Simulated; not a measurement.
# LaCl: response to strain, part 2 of 2

Aim: deform LaCl (equal xx and yy strain of -2 %) and compute stress, forces and field gradients with LAPW, PAW and all-electron datasets made for the crystal.

DFT PBEsol; a database cell (COD). «Crystal datasets» are all-electron PAW datasets made for this crystal. Earlier steps stand in the parts before.

**5. All-electron PAW on datasets made for the crystal**

Contents of input.yaml:

```yaml
crystal:
  lattice:
    - [2.0102748866, 1.1606327469, 9.19867]
    - [-2.0102748866, 1.1606327469, 9.19867]
    - [0.0, -2.3212654938, 9.19867]
  atoms:
    - { symbol: La, position: [0.22101, 0.22101, 0.22101] }
    - { symbol: La, position: [0.77899, 0.77899, 0.77899] }
    - { symbol: Cl, position: [0.3843, 0.3843, 0.3843] }
    - { symbol: Cl, position: [0.6157, 0.6157, 0.6157] }
kpoints:
  mp_grid: { grid: [8, 8, 8] }
scf:
  occupations: { method: fermi_dirac, width: 0.03 }
hamiltonian:
  xc: pbesol
  pseudopotentials: { kind: all_electron, datasets: crystal }
output:
  forces: true
  stress: true
  eigenvalues: true
  efg: { contact_densities: true }
```

The run is started by

```console
$ dft run input.yaml --threads 1 --pin off --max-ram 4096MiB --backend cpu --events-out ev --progress --plain --runs-dir out
```

The log of the run:

```text
basis.fft_grid_basis auto: the FFT boxes are laid along the combinations [[1, 0, -1], [0, 1, -1], [0, 0, 1]] of the cell's own vectors, 4.021, 4.021 and 9.487 Å long. The dense box has 24×24×48 points. Along the cell's own vectors, as sized, it would have 48×48×48, 4.00 times as many. Of the 12 symmetry operations that the crystal satisfies within crystal.symmetry.tolerance (time reversal apart; of a slab, those that keep its plane) the dense box along the cell's own vectors carries 12, and the one as laid loses 8 of those. basis.fft_grid_basis: typed keeps the cell's own vectors: state it where this run's energies or levels are differenced outside the engine with another run's, or held beside a run that keeps those vectors.
hamiltonian.pseudopotentials.datasets: crystal makes datasets for this crystal and solves the spheres of its atoms anew in each pass: cutoff 240.0 eV, the density's 960.0 eV; for an error of 0.50 meV an atom under PBE, 2.0 meV for the cell; an energy difference from a run of another recipe may be off by several times the error for the cell, under r2SCAN by more, where some 0.1 meV an atom stays at smaller errors; Cl in spheres of 1.376 Å, 7 of its electrons in bands; La in spheres of 1.376 Å, 11 of its electrons in bands
band count auto-derived: 43 (N_el = 36.0; filled up to band 18; 22 by the electrons, moments and atoms)
La: output.efg is read without spin–orbit coupling, which moves field gradients at and beside such atoms by some per cent and up to a factor of two; PAW files take it under magnetization.noncollinear and magnetization.spin_orbit
Engine: dft
Pseudopotentials: kind: all_electron
Pseudopotential: La, paw, valence charge 11, recommended cutoff 240 eV (normal), Koelling and Harmon's equation, gaussian nucleus
Pseudopotential: Cl, paw, valence charge 7, recommended cutoff 240 eV (normal), Koelling and Harmon's equation, gaussian nucleus
Functional definition: PBEsol
  exchange = pbesol_x
  correlation = pbesol_c
Crystal: 4 atoms, lattice volume = 128.774 Å³
Basis set: ecut = 240 eV, 1067 PW (Γ), FFT grids on a1−a3, a2−a3, a3, exchange–correlation on 48×48×96 points (8 copies of the dense FFT grid, shifted against one another)
Bands: 43, of which v1, the nominal top of the filled ones, is band 18 counted from 1 (17 counted from 0)
Symmetry: 12 space group operations
Space group: R-3m (ITA 166), of the structure as read, at distance tolerance 5.0e-5 Å
k-points: 65 of 512
Non-local potential: La, projectors of the file, l = 0: 2, l = 1: 2, l = 2: 1, l = 3: 2
Non-local potential: Cl, projectors of the file, l = 0: 1, l = 1: 1
PAW form: soft (Blöchl's): semilocal exchange-correlation on the pseudo side does not see the compensation charge
PAW one-centre angular grid: La, 590 points (default); XC on its mesh's 1849 points in the sphere
PAW one-centre angular grid: Cl, 110 points (default); XC on its mesh's 1981 points in the sphere
Initial density: superposition of atomic densities (neutral atoms: chi_scale 0, normalization atom)
Initial wavefunctions: pseudopotential atomic-orbital guess
Functional: x = pbesol(κ = 0.804, μ = 0.12345679012345678), c = pbesol(β = 0.046)
iter 1 solved again at ethr=5.82e-3 eV; its pass at ethr=1.00e-1 eV (dr2=2.10e0 eV) is discarded
SCF iter   1: F=—  HF=-487123.617097 eV  |F-HF|=—  |Δ(HF+E_count)|=         —  Δρ=2.04e-2  dr2=2.46e0  ethr=5.82e-3  ⟨swp⟩=3.7  Hψ=17168  notcnv=0
preconditioner: auto → Kerker (q_TF=auto, 2.206 Å⁻¹)  [metal: Δε(μ)=0.002 eV  Ē_g=12.575 eV  σ=0.030 eV  W_gap=0.02  n_scr=30 (ndim 8)  ℏωp=18.5 eV  f_vac=0.009  D(μ)=11.59/eV (n_scr^D=142)]
SCF iter   2: F=—  HF=-487123.400768 eV  |F-HF|=—  |Δ(HF+E_count)|=   2.16e-1  Δρ=1.27e-2  dr2=1.41e0  ethr=5.82e-3  ⟨swp⟩=2.4  Hψ=5617  notcnv=0  defer=5
SCF iter   3: F=—  HF=-487123.183698 eV  |F-HF|=—  |Δ(HF+E_count)|=   2.17e-1  Δρ=5.21e-3  dr2=3.60e-1  ethr=3.93e-3  ⟨swp⟩=3.6  Hψ=7646  notcnv=0  defer=5
SCF iter   4: F=—  HF=-487123.124311 eV  |F-HF|=—  |Δ(HF+E_count)|=   5.94e-2  Δρ=2.72e-3  dr2=7.60e-2  ethr=9.99e-4  ⟨swp⟩=3.6  Hψ=6089  notcnv=0  defer=1
iter 5 solved again at ethr=1.67e-5 eV; its pass at ethr=2.11e-4 eV (dr2=6.02e-3 eV) is discarded
SCF iter   5: F=—  HF=-487123.116887 eV  |F-HF|=—  |Δ(HF+E_count)|=   7.42e-3  Δρ=1.38e-3  dr2=5.60e-3  ethr=1.67e-5  ⟨swp⟩=2.6  Hψ=13073  notcnv=0  defer=29
SCF iter   6: F=—  HF=-487123.117868 eV  |F-HF|=—  |Δ(HF+E_count)|=   9.82e-4  Δρ=6.37e-4  dr2=1.39e-3  ethr=1.55e-5  ⟨swp⟩=2.8  Hψ=4427  notcnv=0  defer=28
SCF iter   7: F=—  HF=-487123.118654 eV  |F-HF|=—  |Δ(HF+E_count)|=   7.86e-4  Δρ=2.50e-4  dr2=1.78e-4  ethr=3.87e-6  ⟨swp⟩=3.3  Hψ=5928  notcnv=0  defer=4
SCF iter   8: F=—  HF=-487123.118766 eV  |F-HF|=—  |Δ(HF+E_count)|=   1.11e-4  Δρ=1.31e-4  dr2=3.59e-5  ethr=4.93e-7  ⟨swp⟩=3.3  Hψ=4381  notcnv=0  defer=3
SCF iter   9: F=—  HF=-487123.118814 eV  |F-HF|=—  |Δ(HF+E_count)|=   4.81e-5  Δρ=5.17e-5  dr2=6.92e-6  ethr=9.97e-8  ⟨swp⟩=3.2  Hψ=4694  notcnv=0  defer=1
SCF iter  10: F=—  HF=-487123.118922 eV  |F-HF|=—  |Δ(HF+E_count)|=   1.08e-4  Δρ=3.01e-5  dr2=9.84e-7  ethr=1.92e-8  ⟨swp⟩=3.2  Hψ=5258  notcnv=0
SCF iter  11: F=—  HF=-487123.118924 eV  |F-HF|=—  |Δ(HF+E_count)|=   2.30e-6  Δρ=9.06e-6  dr2=1.68e-7  ethr=2.73e-9  ⟨swp⟩=3.0  Hψ=4301  notcnv=0
SCF iter  12: F=-487123.118925 eV  HF=-487123.118925 eV  |F-HF|=4.52e-8  |Δ(HF+E_count)|=   3.59e-7  Δρ=2.63e-6  dr2=1.74e-8  ethr=4.66e-10  ⟨swp⟩=3.3  Hψ=4539  notcnv=0
SCF 1 converged in 12 iterations: F = -487123.118929 eV  dr2 = 1.74e-8
  Residual-converged pass: ⟨swp⟩=4.2  Hψ=6183  notcnv=0  max |occ|·‖R‖ = 6.6e-6 eV (tolerance 6.7e-6 eV)  dr2=1.71e-8  dr2_onsite=1.55e-9  max |Δocc| = 1.9e-9
SCF converged after 12 iterations
Free energy (F): -487123.118929 eV
Harris-Foulkes:  -487123.118929 eV  (|F-HF|=4.52e-8)
Internal energy: -487123.088934 eV  (E = F + TS)
E sigma→0 (E₀):  -487123.103932 eV
Entropy (-TS):   -0.029995 eV (-7.499 meV/atom)
Past the cutoff: the bands carry plane waves up to 1.75 times it, of which those up to 1.5 times it add -0.000155 eV an atom, each by itself; the spheres take 0.000072 eV an atom off the energy for waves past 1.75 times it
By the cutoff:   a pressure is off by up to 0.004 GPa (1.2 times the spheres' own share and the shells' term, over an atom's volume, and 0.004 GPa: a bound that held against runs at twice the plane waves)
Past the cutoffs: a stress includes 0.0005 GPa for waves and charges beyond them, in addition to the slope of what the spheres take
In the spheres:  the bands' charges fall short by 3.0e-6 e at most (sound up to 1e-3)
Fermi energy:    10.120144 eV
--- Per-component energies (eV) ---
  The terms above E_closure are by the made datasets' own strengths, without shells solved beside the bands.
--- Forces (eV/Å), atoms counted from 1 ---
  atom   1  La    -0.00000000    -0.00000000    -0.31618711
  atom   2  La     0.00000000     0.00000000     0.31618711
  atom   3  Cl    -0.00000000    -0.00000000    -0.04441515
  atom   4  Cl     0.00000000     0.00000000     0.04441515
  max |Σ_I F_I| component: 1.18e-16 eV/Å
--- Stress (GPa, compression-positive) ---
       -0.104437       0.000000       0.000000
        0.000000      -0.104437       0.000000
        0.000000       0.000000      -0.162545
  P = ⅓ Tr σ = -0.1238 GPa (-1.238 kbar)
--- PAW observables at the nuclei: V_zz in 10²¹ V/m², potentials from the cell's mean, atoms counted from 1 ---
  atom   1  La V_zz =    -1.249866   η = 0.0000   by run symmetry: allowed
            electrostatic potential = -9869.825408 V   contact ρ = 2243581.301552 e/Å³
  atom   2  La V_zz =    -1.249866   η = 0.0000   by run symmetry: allowed
            electrostatic potential = -9869.825408 V   contact ρ = 2243581.301552 e/Å³
  atom   3  Cl V_zz =    -0.869497   η = 0.0000   by run symmetry: allowed
            electrostatic potential = -1775.518735 V   contact ρ = 24042.760162 e/Å³
  atom   4  Cl V_zz =    -0.869497   η = 0.0000   by run symmetry: allowed
            electrostatic potential = -1775.518735 V   contact ρ = 24042.760162 e/Å³
--- Band table (eV; the first three rows and the last of 65) ---
  k-point 0: bands = ["-23.0502", "-22.9703", "-7.8209", "-7.4601", "-6.4690", "-6.4690", "-6.3758", "-6.3758", "-5.8193", "-5.3705", "4.2446", "5.1931", "5.1931", "5.2557", "5.3666", "5.3666", "8.7804", "9.6445", "11.2697", "11.2697", "11.2833", "11.4143", "11.4143", "11.4832", "11.6886", "11.6886", "11.7045", "11.7045", "11.7281", "11.7816", "11.9492", "11.9626", "12.0421", "12.0421", "12.1252", "12.3429", "12.3429", "12.8810", "12.8810"]
  k-point 1: bands = ["-23.0383", "-22.9637", "-7.7685", "-7.4944", "-6.6115", "-6.4983", "-6.4912", "-6.3933", "-5.6925", "-5.4047", "4.3296", "5.0850", "5.1779", "5.2200", "5.3231", "5.3748", "9.0495", "9.6414", "10.6815", "11.2782", "11.3566", "11.4264", "11.4352", "11.5487", "11.6325", "11.6572", "11.7037", "11.7103", "11.7268", "11.7662", "11.9036", "11.9805", "11.9983", "12.1247", "12.2140", "12.5181", "12.5982", "12.9239", "13.0555"]
  k-point 2: bands = ["-23.0085", "-22.9487", "-7.6750", "-7.5875", "-6.9317", "-6.5657", "-6.5246", "-6.4375", "-5.6017", "-5.4913", "4.3796", "4.8877", "5.0721", "5.1454", "5.3738", "5.4115", "9.4447", "9.7000", "10.1838", "11.1160", "11.3457", "11.4494", "11.4584", "11.4716", "11.6143", "11.6351", "11.6880", "11.7333", "11.7762", "11.8488", "11.8724", "11.9272", "11.9942", "12.1398", "12.3222", "12.9975", "13.1924", "13.2442", "13.5734"]
  k-point 64: bands = ["-23.0502", "-22.9704", "-7.7311", "-7.5809", "-6.4688", "-6.4688", "-6.3760", "-6.3760", "-5.6803", "-5.4790", "4.3041", "5.1442", "5.2227", "5.2227", "5.3357", "5.3357", "9.0844", "9.5073", "11.2406", "11.2406", "11.2879", "11.4236", "11.4236", "11.4621", "11.4943", "11.6766", "11.6766", "11.7177", "11.7177", "11.8892", "11.9492", "11.9626", "12.0155", "12.0155", "12.1303", "12.4231", "12.4231", "12.8022", "12.8022"]
```

Run time: 32 s. Hardware: 1 thread of Intel Xeon Platinum 8488C (Sapphire Rapids), shared host; peak memory 0.98 GiB.

Result: pressure -0.12 GPa; no gap; largest force 0.316 eV/Å; Vzz La1 -1.25 (η = 0.00), Cl3 -0.87 (η = 0.00) (10²¹ V/m²).

**6. Side by side**

Stress (GPa, compression positive):

| method | xx | yy | zz | yz | xz | xy |
| --- | --- | --- | --- | --- | --- | --- |
| LAPW | -0.11 | -0.11 | -0.16 | 0.00 | 0.00 | 0.00 |
| PAW | -0.13 | -0.13 | -0.19 | 0.00 | 0.00 | 0.00 |
| crystal datasets | -0.10 | -0.10 | -0.16 | 0.00 | 0.00 | 0.00 |

Forces (eV/Å):

| atom | LAPW x | LAPW y | LAPW z | PAW x | PAW y | PAW z | crystal datasets x | crystal datasets y | crystal datasets z |
| --- | --- | --- | --- | --- | --- | --- | --- | --- | --- |
| La1 | 0.000 | 0.000 | -0.316 | 0.000 | 0.000 | -0.314 | 0.000 | 0.000 | -0.316 |
| La2 | 0.000 | 0.000 | 0.316 | 0.000 | 0.000 | 0.314 | 0.000 | 0.000 | 0.316 |
| Cl3 | 0.000 | 0.000 | -0.044 | 0.000 | 0.000 | -0.041 | 0.000 | 0.000 | -0.044 |
| Cl4 | 0.000 | 0.000 | 0.044 | 0.000 | 0.000 | 0.041 | 0.000 | 0.000 | 0.044 |

| method | pressure (GPa) | largest force (eV/Å) | Vzz La1 (10²¹ V/m²) | Vzz Cl3 (10²¹ V/m²) | SCF cycles, by the record's count |
| --- | --- | --- | --- | --- | --- |
| LAPW | -0.12 | 0.316 | – | – | 10 |
| PAW | -0.15 | 0.314 | -1.23 | -0.87 | 8 |
| crystal datasets | -0.12 | 0.316 | -1.25 | -0.87 | 12 |

**7. What came out**

This closing draws on all 2 parts.

```
                                 quantity                                              value
                                 pressure  LAPW -0.12, PAW -0.15, crystal datasets -0.12 GPa
largest shear or deviatoric stress (LAPW)                                           0.04 GPa
```

What this shows: The largest part of the stress beyond the pressure is 0.04 GPa in size, in the zz component; the atoms are carried along and not relaxed. No run of the undeformed cell stands beside it, so pressure and stress hold what the given cell had before the change, as far as its symmetry allows. PAW: stress within 0.03 GPa of LAPW, forces within 4 meV/Å. Crystal datasets: stress within 0.01 GPa of LAPW, forces within 1 meV/Å. Spin-orbit coupling is left out, though the cell holds La; in elements this heavy it can shift bands and gaps by tenths of an eV.
